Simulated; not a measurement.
# AlAs (triplet): PBE, BLYP, r2SCAN, B97M-V, PBE0, B3LYP over vertical spin and charge gaps, def2-QZVPP

Aim: run AlAs (triplet) with these functionals over vertical spin and charge gaps, and hold them against the top wave-function level at the same points.

Computed with an electronic-structure code, Gaussian basis. Level: def2-QZVPP, all electrons in the functionals.

Plan: PBE, BLYP, r2SCAN, B97M-V, PBE0, B3LYP, at charge 0, triplet; charge 0, singlet; charge 0, quintet; charge 1, doublet; charge 1, quartet.

10 further runs of the same task are left out: 10 set aside as unsound or not needed.

## (1) The geometry

The geometry is a PBE0/def2-TZVP stationary point (not a proven minimum). No spin-orbit coupling is included. The filled d shell of As may be among the frozen orbitals whatever the setting's name suggests; the logs give the count.

2 atoms, charge 0, spin multiplicity 3.

Atoms are counted from 1 here; the program's logs count them from 0.

Bond lengths: Al1–As2 2.305 Å.

No dispersion term is added; B97M-V holds VV10 nonlocal correlation. B3LYP takes the VWN-RPA correlation.

The geometry shown and the zero of energy belong to the point charge 0, triplet. The yardstick, RCCSD(T), and other wave-function levels (R restricted, U unrestricted, valence and pair active spaces) come from earlier runs.

## (2) PBE, charge 0, triplet

Contents of in.yaml:

```yaml
crystal:
  periodic: [false, false, false]
  atoms:
    - {symbol: Al, position_ang: [0.000000, 0.000000, 0.000000]}
    - {symbol: As, position_ang: [0.000000, 0.000000, 2.305200]}
basis:
  gaussian: {orbitals: "def2-QZVPP.json"}
magnetization: {spin_polarized: true, initial_magnetization: 2}
hamiltonian: {xc: {name: PBE}}
output: {orbitals: {seedname: orbitals}}
```

On the command line:

```sh
$ dft run in.yaml --threads 1 --pin off --events-out ev --progress --plain --max-ram 2393MiB
```

What it wrote, shortened:

```text
Functional definition: PBE
  name "PBE"
  cite "Perdew, Burke & Ernzerhof, Phys. Rev. Lett. 77, 3865 (1996) doi:10.1103/PhysRevLett.77.3865"
  parent pbe
[...]
833 factors; their error is unknown
[...]
mean field -67425.52104717 eV, -2477.8421958240 hartree, gradient 7.5e-6 eV, S^2 2.006999; 9 other end points of the search recorded, 0 dependent functions left out
reference -67425.52108032 eV, -2477.8421970423 hartree; 24, 22 occupied and 135, 137 virtual orbitals, 833 factors
Total energy: -67425.52108032 eV, -2477.8421970423 hartree
```

It took 21 s on 1 thread of Arm Neoverse V2, shared host; peak memory 0.32 GiB.

From the report: ⟨S²⟩ of the determinant 2.007 (pure triplet: 2.00).

## (3) PBE, charge 0, singlet

Changes to in.yaml since step 2:

```diff
@@ -7,3 +7,3 @@
   gaussian: {orbitals: "def2-QZVPP.json"}
-magnetization: {spin_polarized: true, initial_magnetization: 2}
+magnetization: {spin_polarized: true, initial_magnetization: 0}
 hamiltonian: {xc: {name: PBE}}
```

Same command.

What it wrote, shortened:

```text
Functional definition: PBE
  name "PBE"
  cite "Perdew, Burke & Ernzerhof, Phys. Rev. Lett. 77, 3865 (1996) doi:10.1103/PhysRevLett.77.3865"
  parent pbe
[...]
833 factors; their error is unknown
[...]
mean field -67425.37296483 eV, -2477.8367538982 hartree, gradient 7.2e-6 eV, S^2 1.013956; 15 other end points of the search recorded, 0 dependent functions left out
reference -67425.37299728 eV, -2477.8367550909 hartree; 23, 23 occupied and 136, 136 virtual orbitals, 833 factors
Total energy: -67425.37299728 eV, -2477.8367550909 hartree
```

It took 52 s on 1 thread of Arm Neoverse V2, shared host; peak memory 0.36 GiB.

From the report: ⟨S²⟩ of the determinant 1.014 (pure singlet: 0.00). The determinant is far from a pure spin state, so its energy mixes those of several spin states (harmless only where they are near-degenerate, as at dissociation).

From charge 0, triplet: +3.4 kcal/mol.

## (4) PBE, charge 0, quintet

Changes to in.yaml since step 3:

```diff
@@ -7,3 +7,3 @@
   gaussian: {orbitals: "def2-QZVPP.json"}
-magnetization: {spin_polarized: true, initial_magnetization: 0}
+magnetization: {spin_polarized: true, initial_magnetization: 4}
 hamiltonian: {xc: {name: PBE}}
```

Launched as before.

What it wrote, shortened:

```text
Functional definition: PBE
  name "PBE"
  cite "Perdew, Burke & Ernzerhof, Phys. Rev. Lett. 77, 3865 (1996) doi:10.1103/PhysRevLett.77.3865"
  parent pbe
[...]
833 factors; their error is unknown
[...]
mean field -67423.39521940 eV, -2477.7640730944 hartree, gradient 2.5e-5 eV, S^2 6.003248; 1 other end points of the search recorded, 0 dependent functions left out
reference -67423.39525701 eV, -2477.7640744763 hartree; 25, 21 occupied and 134, 138 virtual orbitals, 833 factors
Total energy: -67423.39525701 eV, -2477.7640744763 hartree
```

Wall time 6.5 s (1 thread of Arm Neoverse V2, shared host); peak memory 0.29 GiB.

From the report: ⟨S²⟩ of the determinant 6.003 (pure quintet: 6.00).

From charge 0, triplet: +49.0 kcal/mol.

## (5) PBE, charge 1, doublet

Changes to in.yaml since step 4:

```diff
@@ -7,3 +7,4 @@
   gaussian: {orbitals: "def2-QZVPP.json"}
-magnetization: {spin_polarized: true, initial_magnetization: 4}
+total_charge: 1
+magnetization: {spin_polarized: true, initial_magnetization: 1}
 hamiltonian: {xc: {name: PBE}}
```

The command is unchanged.

What it wrote, shortened:

```text
Functional definition: PBE
  name "PBE"
  cite "Perdew, Burke & Ernzerhof, Phys. Rev. Lett. 77, 3865 (1996) doi:10.1103/PhysRevLett.77.3865"
  parent pbe
[...]
833 factors; their error is unknown
[...]
mean field -67417.60975541 eV, -2477.5514612141 hartree, gradient 8.2e-6 eV, S^2 1.759733; 7 other end points of the search recorded, 0 dependent functions left out
reference -67417.60979323 eV, -2477.5514626041 hartree; 23, 22 occupied and 136, 137 virtual orbitals, 833 factors
Total energy: -67417.60979323 eV, -2477.5514626041 hartree
```

Wall time 29 s (1 thread of Arm Neoverse V2, shared host); peak memory 0.36 GiB.

From the report: ⟨S²⟩ of the determinant 1.760 (pure doublet: 0.75). The determinant is far from a pure spin state, so its energy mixes those of several spin states (harmless only where they are near-degenerate, as at dissociation).

From charge 0, triplet: +182.4 kcal/mol.

## (6) PBE, charge 1, quartet

Changes to in.yaml since step 5:

```diff
@@ -8,3 +8,3 @@
 total_charge: 1
-magnetization: {spin_polarized: true, initial_magnetization: 1}
+magnetization: {spin_polarized: true, initial_magnetization: 3}
 hamiltonian: {xc: {name: PBE}}
```

Launched as before.

What it wrote, shortened:

```text
Functional definition: PBE
  name "PBE"
  cite "Perdew, Burke & Ernzerhof, Phys. Rev. Lett. 77, 3865 (1996) doi:10.1103/PhysRevLett.77.3865"
  parent pbe
[...]
833 factors; their error is unknown
[...]
mean field -67417.89248929 eV, -2477.5618514927 hartree, gradient 1.6e-5 eV, S^2 3.753271; 0 other end points of the search recorded, 0 dependent functions left out
reference -67417.89252903 eV, -2477.5618529530 hartree; 24, 21 occupied and 135, 138 virtual orbitals, 833 factors
Total energy: -67417.89252903 eV, -2477.5618529530 hartree
```

Wall time 4.1 s (1 thread of Arm Neoverse V2, shared host).

From the report: ⟨S²⟩ of the determinant 3.753 (pure quartet: 3.75).

From charge 0, triplet: +175.9 kcal/mol.

## (7) BLYP, charge 0, triplet

Contents of in.yaml:

```yaml
crystal:
  periodic: [false, false, false]
  atoms:
    - {symbol: Al, position_ang: [0.000000, 0.000000, 0.000000]}
    - {symbol: As, position_ang: [0.000000, 0.000000, 2.305200]}
basis:
  gaussian: {orbitals: "def2-QZVPP.json"}
magnetization: {spin_polarized: true, initial_magnetization: 2}
hamiltonian: {xc: {name: BLYP}}
```

Same command.

What it wrote, shortened:

```text
Functional definition: BLYP
  name "BLYP"
  cite "Becke, Phys. Rev. A 38, 3098 (1988) doi:10.1103/PhysRevA.38.3098"
  cite "Lee, Yang & Parr, Phys. Rev. B 37, 785 (1988) doi:10.1103/PhysRevB.37.785"
[...]
833 factors; their error is unknown
[...]
mean field -67439.97942153 eV, -2478.3735312814 hartree, gradient 5.5e-6 eV, S^2 2.005150; 9 other end points of the search recorded, 0 dependent functions left out
reference -67439.97965948 eV, -2478.3735400257 hartree; 24, 22 occupied and 135, 137 virtual orbitals, 833 factors
Total energy: -67439.97965948 eV, -2478.3735400257 hartree
```

Wall time 21 s (1 thread of Arm Neoverse V2, shared host); peak memory 0.34 GiB.

From the report: ⟨S²⟩ of the determinant 2.005 (pure triplet: 2.00).

## (8) BLYP, charge 0, singlet

Changes to in.yaml since step 7:

```diff
@@ -7,3 +7,3 @@
   gaussian: {orbitals: "def2-QZVPP.json"}
-magnetization: {spin_polarized: true, initial_magnetization: 2}
+magnetization: {spin_polarized: true, initial_magnetization: 0}
 hamiltonian: {xc: {name: BLYP}}
```

Launched as before.

What it wrote, shortened:

```text
Functional definition: BLYP
  name "BLYP"
  cite "Becke, Phys. Rev. A 38, 3098 (1988) doi:10.1103/PhysRevA.38.3098"
  cite "Lee, Yang & Parr, Phys. Rev. B 37, 785 (1988) doi:10.1103/PhysRevB.37.785"
[...]
833 factors; their error is unknown
[...]
mean field -67439.85222909 eV, -2478.3688570454 hartree, gradient 7.7e-6 eV, S^2 1.008661; 15 other end points of the search recorded, 0 dependent functions left out
reference -67439.85246661 eV, -2478.3688657740 hartree; 23, 23 occupied and 136, 136 virtual orbitals, 833 factors
Total energy: -67439.85246661 eV, -2478.3688657740 hartree
```

Run time: 49 s. Hardware: 1 thread of Arm Neoverse V2, shared host; peak memory 0.36 GiB.

From the report: ⟨S²⟩ of the determinant 1.009 (pure singlet: 0.00). The determinant is far from a pure spin state, so its energy mixes those of several spin states (harmless only where they are near-degenerate, as at dissociation).

From charge 0, triplet: +2.9 kcal/mol.

## (9) BLYP, charge 0, quintet

Changes to in.yaml since step 8:

```diff
@@ -7,3 +7,3 @@
   gaussian: {orbitals: "def2-QZVPP.json"}
-magnetization: {spin_polarized: true, initial_magnetization: 0}
+magnetization: {spin_polarized: true, initial_magnetization: 4}
 hamiltonian: {xc: {name: BLYP}}
```

The command is unchanged.

What it wrote, shortened:

```text
Functional definition: BLYP
  name "BLYP"
  cite "Becke, Phys. Rev. A 38, 3098 (1988) doi:10.1103/PhysRevA.38.3098"
  cite "Lee, Yang & Parr, Phys. Rev. B 37, 785 (1988) doi:10.1103/PhysRevB.37.785"
[...]
833 factors; their error is unknown
[...]
mean field -67437.63566719 eV, -2478.2873998981 hartree, gradient 1.7e-5 eV, S^2 6.002548; 1 other end points of the search recorded, 0 dependent functions left out
reference -67437.63590729 eV, -2478.2874087215 hartree; 25, 21 occupied and 134, 138 virtual orbitals, 833 factors
Total energy: -67437.63590729 eV, -2478.2874087215 hartree
```

Run time: 7 s. Hardware: 1 thread of Arm Neoverse V2, shared host; peak memory 0.31 GiB.

From the report: ⟨S²⟩ of the determinant 6.003 (pure quintet: 6.00).

From charge 0, triplet: +54.0 kcal/mol.

## (10) BLYP, charge 1, doublet

Changes to in.yaml since step 9:

```diff
@@ -7,3 +7,4 @@
   gaussian: {orbitals: "def2-QZVPP.json"}
-magnetization: {spin_polarized: true, initial_magnetization: 4}
+total_charge: 1
+magnetization: {spin_polarized: true, initial_magnetization: 1}
 hamiltonian: {xc: {name: BLYP}}
```

Same command.

What it wrote, shortened:

```text
Functional definition: BLYP
  name "BLYP"
  cite "Becke, Phys. Rev. A 38, 3098 (1988) doi:10.1103/PhysRevA.38.3098"
  cite "Lee, Yang & Parr, Phys. Rev. B 37, 785 (1988) doi:10.1103/PhysRevB.37.785"
[...]
833 factors; their error is unknown
[...]
mean field -67432.19492554 eV, -2478.0874563302 hartree, gradient 6.6e-6 eV, S^2 1.756773; 10 other end points of the search recorded, 0 dependent functions left out
reference -67432.19518211 eV, -2478.0874657592 hartree; 23, 22 occupied and 136, 137 virtual orbitals, 833 factors
Total energy: -67432.19518211 eV, -2478.0874657592 hartree
```

It took 42 s on 1 thread of Arm Neoverse V2, shared host; peak memory 0.36 GiB.

From the report: ⟨S²⟩ of the determinant 1.757 (pure doublet: 0.75). The determinant is far from a pure spin state, so its energy mixes those of several spin states (harmless only where they are near-degenerate, as at dissociation).

From charge 0, triplet: +179.5 kcal/mol.

## (11) BLYP, charge 1, quartet

Changes to in.yaml since step 10:

```diff
@@ -8,3 +8,3 @@
 total_charge: 1
-magnetization: {spin_polarized: true, initial_magnetization: 1}
+magnetization: {spin_polarized: true, initial_magnetization: 3}
 hamiltonian: {xc: {name: BLYP}}
```

The command is unchanged.

What it wrote, shortened:

```text
Functional definition: BLYP
  name "BLYP"
  cite "Becke, Phys. Rev. A 38, 3098 (1988) doi:10.1103/PhysRevA.38.3098"
  cite "Lee, Yang & Parr, Phys. Rev. B 37, 785 (1988) doi:10.1103/PhysRevB.37.785"
[...]
833 factors; their error is unknown
[...]
mean field -67432.43385714 eV, -2478.0962369047 hartree, gradient 3.6e-5 eV, S^2 3.752488; 0 other end points of the search recorded, 0 dependent functions left out
reference -67432.43411407 eV, -2478.0962463465 hartree; 24, 21 occupied and 135, 138 virtual orbitals, 833 factors
Total energy: -67432.43411407 eV, -2478.0962463465 hartree
```

Wall time 4.7 s (1 thread of Arm Neoverse V2, shared host).

From the report: ⟨S²⟩ of the determinant 3.752 (pure quartet: 3.75).

From charge 0, triplet: +174.0 kcal/mol.

## (12) r2SCAN, charge 0, triplet

Contents of in.yaml:

```yaml
crystal:
  periodic: [false, false, false]
  atoms:
    - {symbol: Al, position_ang: [0.000000, 0.000000, 0.000000]}
    - {symbol: As, position_ang: [0.000000, 0.000000, 2.305200]}
basis:
  gaussian: {orbitals: "def2-QZVPP.json"}
magnetization: {spin_polarized: true, initial_magnetization: 2}
hamiltonian: {xc: {name: r2SCAN}}
```

The command is unchanged.

What it wrote, shortened:

```text
Functional definition: r2SCAN
  name "r2SCAN"
  cite "Furness, Kaplan, Ning, Perdew & Sun, J. Phys. Chem. Lett. 11, 8208 (2020) doi:10.1021/acs.jpclett.0c02405"
  cite "Furness, Kaplan, Ning, Perdew & Sun, J. Phys. Chem. Lett. 11, 9248 (2020) doi:10.1021/acs.jpclett.0c03077"
  parent r2scan
[...]
833 factors; their error is unknown
[...]
mean field -67437.13900400 eV, -2478.2691478623 hartree, gradient 1.2e-5 eV, S^2 2.017596; 8 other end points of the search recorded, 0 dependent functions left out
reference -67437.13902180 eV, -2478.2691485165 hartree; 24, 22 occupied and 135, 137 virtual orbitals, 833 factors
Total energy: -67437.13902180 eV, -2478.2691485165 hartree
```

It took 43 s on 1 thread of Arm Neoverse V2, shared host; peak memory 0.34 GiB.

From the report: ⟨S²⟩ of the determinant 2.018 (pure triplet: 2.00).

## (13) r2SCAN, charge 0, singlet

Changes to in.yaml since step 12:

```diff
@@ -7,3 +7,3 @@
   gaussian: {orbitals: "def2-QZVPP.json"}
-magnetization: {spin_polarized: true, initial_magnetization: 2}
+magnetization: {spin_polarized: true, initial_magnetization: 0}
 hamiltonian: {xc: {name: r2SCAN}}
```

Launched as before.

What it wrote, shortened:

```text
Functional definition: r2SCAN
  name "r2SCAN"
  cite "Furness, Kaplan, Ning, Perdew & Sun, J. Phys. Chem. Lett. 11, 8208 (2020) doi:10.1021/acs.jpclett.0c02405"
  cite "Furness, Kaplan, Ning, Perdew & Sun, J. Phys. Chem. Lett. 11, 9248 (2020) doi:10.1021/acs.jpclett.0c03077"
  parent r2scan
[...]
833 factors; their error is unknown
[...]
mean field -67437.02877589 eV, -2478.2650970541 hartree, gradient 1.5e-6 eV, S^2 1.028393; 18 other end points of the search recorded, 0 dependent functions left out
reference -67437.02879377 eV, -2478.2650977112 hartree; 23, 23 occupied and 136, 136 virtual orbitals, 833 factors
Total energy: -67437.02879377 eV, -2478.2650977112 hartree
```

It took 2.5 min on 1 thread of Arm Neoverse V2, shared host; peak memory 0.41 GiB.

From the report: ⟨S²⟩ of the determinant 1.028 (pure singlet: 0.00). The determinant is far from a pure spin state, so its energy mixes those of several spin states (harmless only where they are near-degenerate, as at dissociation).

From charge 0, triplet: +2.5 kcal/mol.

## (14) r2SCAN, charge 0, quintet

Changes to in.yaml since step 13:

```diff
@@ -7,3 +7,3 @@
   gaussian: {orbitals: "def2-QZVPP.json"}
-magnetization: {spin_polarized: true, initial_magnetization: 0}
+magnetization: {spin_polarized: true, initial_magnetization: 4}
 hamiltonian: {xc: {name: r2SCAN}}
```

Launched as before.

What it wrote, shortened:

```text
Functional definition: r2SCAN
  name "r2SCAN"
  cite "Furness, Kaplan, Ning, Perdew & Sun, J. Phys. Chem. Lett. 11, 8208 (2020) doi:10.1021/acs.jpclett.0c02405"
  cite "Furness, Kaplan, Ning, Perdew & Sun, J. Phys. Chem. Lett. 11, 9248 (2020) doi:10.1021/acs.jpclett.0c03077"
  parent r2scan
[...]
833 factors; their error is unknown
[...]
mean field -67435.14349400 eV, -2478.1958142224 hartree, gradient 2.3e-5 eV, S^2 6.007470; 1 other end points of the search recorded, 0 dependent functions left out
reference -67435.14351353 eV, -2478.1958149404 hartree; 25, 21 occupied and 134, 138 virtual orbitals, 833 factors
Total energy: -67435.14351353 eV, -2478.1958149404 hartree
```

Run time: 17 s. Hardware: 1 thread of Arm Neoverse V2, shared host; peak memory 0.3 GiB.

From the report: ⟨S²⟩ of the determinant 6.007 (pure quintet: 6.00).

From charge 0, triplet: +46.0 kcal/mol.

## (15) r2SCAN, charge 1, doublet

Changes to in.yaml since step 14:

```diff
@@ -7,3 +7,4 @@
   gaussian: {orbitals: "def2-QZVPP.json"}
-magnetization: {spin_polarized: true, initial_magnetization: 4}
+total_charge: 1
+magnetization: {spin_polarized: true, initial_magnetization: 1}
 hamiltonian: {xc: {name: r2SCAN}}
```

Launched as before.

What it wrote, shortened:

```text
Functional definition: r2SCAN
  name "r2SCAN"
  cite "Furness, Kaplan, Ning, Perdew & Sun, J. Phys. Chem. Lett. 11, 8208 (2020) doi:10.1021/acs.jpclett.0c02405"
  cite "Furness, Kaplan, Ning, Perdew & Sun, J. Phys. Chem. Lett. 11, 9248 (2020) doi:10.1021/acs.jpclett.0c03077"
  parent r2scan
[...]
833 factors; their error is unknown
[...]
mean field -67429.29359203 eV, -2477.9808342903 hartree, gradient 9.9e-6 eV, S^2 1.773448; 7 other end points of the search recorded, 0 dependent functions left out
reference -67429.29360724 eV, -2477.9808348493 hartree; 23, 22 occupied and 136, 137 virtual orbitals, 833 factors
Total energy: -67429.29360724 eV, -2477.9808348493 hartree
```

Run time: 59 s. Hardware: 1 thread of Arm Neoverse V2, shared host; peak memory 0.4 GiB.

From the report: ⟨S²⟩ of the determinant 1.773 (pure doublet: 0.75). The determinant is far from a pure spin state, so its energy mixes those of several spin states (harmless only where they are near-degenerate, as at dissociation).

From charge 0, triplet: +180.9 kcal/mol.

## (16) r2SCAN, charge 1, quartet

Changes to in.yaml since step 15:

```diff
@@ -8,3 +8,3 @@
 total_charge: 1
-magnetization: {spin_polarized: true, initial_magnetization: 1}
+magnetization: {spin_polarized: true, initial_magnetization: 3}
 hamiltonian: {xc: {name: r2SCAN}}
```

Launched as before.

What it wrote, shortened:

```text
Functional definition: r2SCAN
  name "r2SCAN"
  cite "Furness, Kaplan, Ning, Perdew & Sun, J. Phys. Chem. Lett. 11, 8208 (2020) doi:10.1021/acs.jpclett.0c02405"
  cite "Furness, Kaplan, Ning, Perdew & Sun, J. Phys. Chem. Lett. 11, 9248 (2020) doi:10.1021/acs.jpclett.0c03077"
  parent r2scan
[...]
833 factors; their error is unknown
[...]
mean field -67429.51399700 eV, -2477.9889340236 hartree, gradient 8.8e-5 eV, S^2 3.758620; 0 other end points of the search recorded, 0 dependent functions left out
reference -67429.51401227 eV, -2477.9889345847 hartree; 24, 21 occupied and 135, 138 virtual orbitals, 833 factors
Total energy: -67429.51401227 eV, -2477.9889345847 hartree
```

Wall time 10 s (1 thread of Arm Neoverse V2, shared host).

From the report: ⟨S²⟩ of the determinant 3.759 (pure quartet: 3.75).

From charge 0, triplet: +175.8 kcal/mol.

## (17) B97M-V, charge 0, triplet

Contents of in.yaml:

```yaml
crystal:
  periodic: [false, false, false]
  atoms:
    - {symbol: Al, position_ang: [0.000000, 0.000000, 0.000000]}
    - {symbol: As, position_ang: [0.000000, 0.000000, 2.305200]}
basis:
  gaussian: {orbitals: "def2-QZVPP.json"}
magnetization: {spin_polarized: true, initial_magnetization: 2}
hamiltonian: {xc: {name: B97M-V}}
```

Same command.

What it wrote, shortened:

```text
Functional definition: B97M-V
  name "B97M-V"
  cite "Mardirossian & Head-Gordon, J. Chem. Phys. 142, 074111 (2015) doi:10.1063/1.4907719"
  cite "Becke, J. Chem. Phys. 107, 8554 (1997) doi:10.1063/1.475007"
  cite "Vydrov & Van Voorhis, J. Chem. Phys. 133, 244103 (2010) doi:10.1063/1.3521275"
  # Of w^i u^j: cxij and so on, Table III.
[...]
  gx(w, u) = cx00 + cx01*u + cx02*u^2 + (cx10 + cx11*u)*w
[...]
  gos(w, u) = cos00 + cos01*u + cos03*u^3 + cos10*w + cos32*w^3*u^2
[...]
      + integral(e_c_pw_mod_opposite_spin*gos(b97_w_opposite, b97_u_opposite)) + vv10(b, c)
833 factors; their error is unknown
[...]
mean field -67425.06847099 eV, -2477.8255639561 hartree, gradient 6.6e-6 eV, S^2 2.011973; 6 other end points of the search recorded, 0 dependent functions left out
reference -67425.06851961 eV, -2477.8255657426 hartree; 24, 22 occupied and 135, 137 virtual orbitals, 833 factors
Total energy: -67425.06851961 eV, -2477.8255657426 hartree
```

Run time: 81 s. Hardware: 1 thread of Arm Neoverse V2, shared host; peak memory 0.43 GiB.

From the report: ⟨S²⟩ of the determinant 2.012 (pure triplet: 2.00).

## (18) B97M-V, charge 0, singlet

Changes to in.yaml since step 17:

```diff
@@ -7,3 +7,3 @@
   gaussian: {orbitals: "def2-QZVPP.json"}
-magnetization: {spin_polarized: true, initial_magnetization: 2}
+magnetization: {spin_polarized: true, initial_magnetization: 0}
 hamiltonian: {xc: {name: B97M-V}}
```

The command is unchanged.

What it wrote, shortened:

```text
Functional definition: B97M-V
  name "B97M-V"
  cite "Mardirossian & Head-Gordon, J. Chem. Phys. 142, 074111 (2015) doi:10.1063/1.4907719"
  cite "Becke, J. Chem. Phys. 107, 8554 (1997) doi:10.1063/1.475007"
  cite "Vydrov & Van Voorhis, J. Chem. Phys. 133, 244103 (2010) doi:10.1063/1.3521275"
  # Of w^i u^j: cxij and so on, Table III.
[...]
  gx(w, u) = cx00 + cx01*u + cx02*u^2 + (cx10 + cx11*u)*w
[...]
  gos(w, u) = cos00 + cos01*u + cos03*u^3 + cos10*w + cos32*w^3*u^2
[...]
      + integral(e_c_pw_mod_opposite_spin*gos(b97_w_opposite, b97_u_opposite)) + vv10(b, c)
833 factors; their error is unknown
[...]
mean field -67424.90294542 eV, -2477.8194810035 hartree, gradient 6.4e-6 eV, S^2 1.017086; 17 other end points of the search recorded, 0 dependent functions left out
reference -67424.90299335 eV, -2477.8194827651 hartree; 23, 23 occupied and 136, 136 virtual orbitals, 833 factors
Total energy: -67424.90299335 eV, -2477.8194827651 hartree
```

Wall time 2.6 min (1 thread of Arm Neoverse V2, shared host); peak memory 0.45 GiB.

From the report: ⟨S²⟩ of the determinant 1.017 (pure singlet: 0.00). The determinant is far from a pure spin state, so its energy mixes those of several spin states (harmless only where they are near-degenerate, as at dissociation).

From charge 0, triplet: +3.8 kcal/mol.

(Continued in part 2 of 2.)
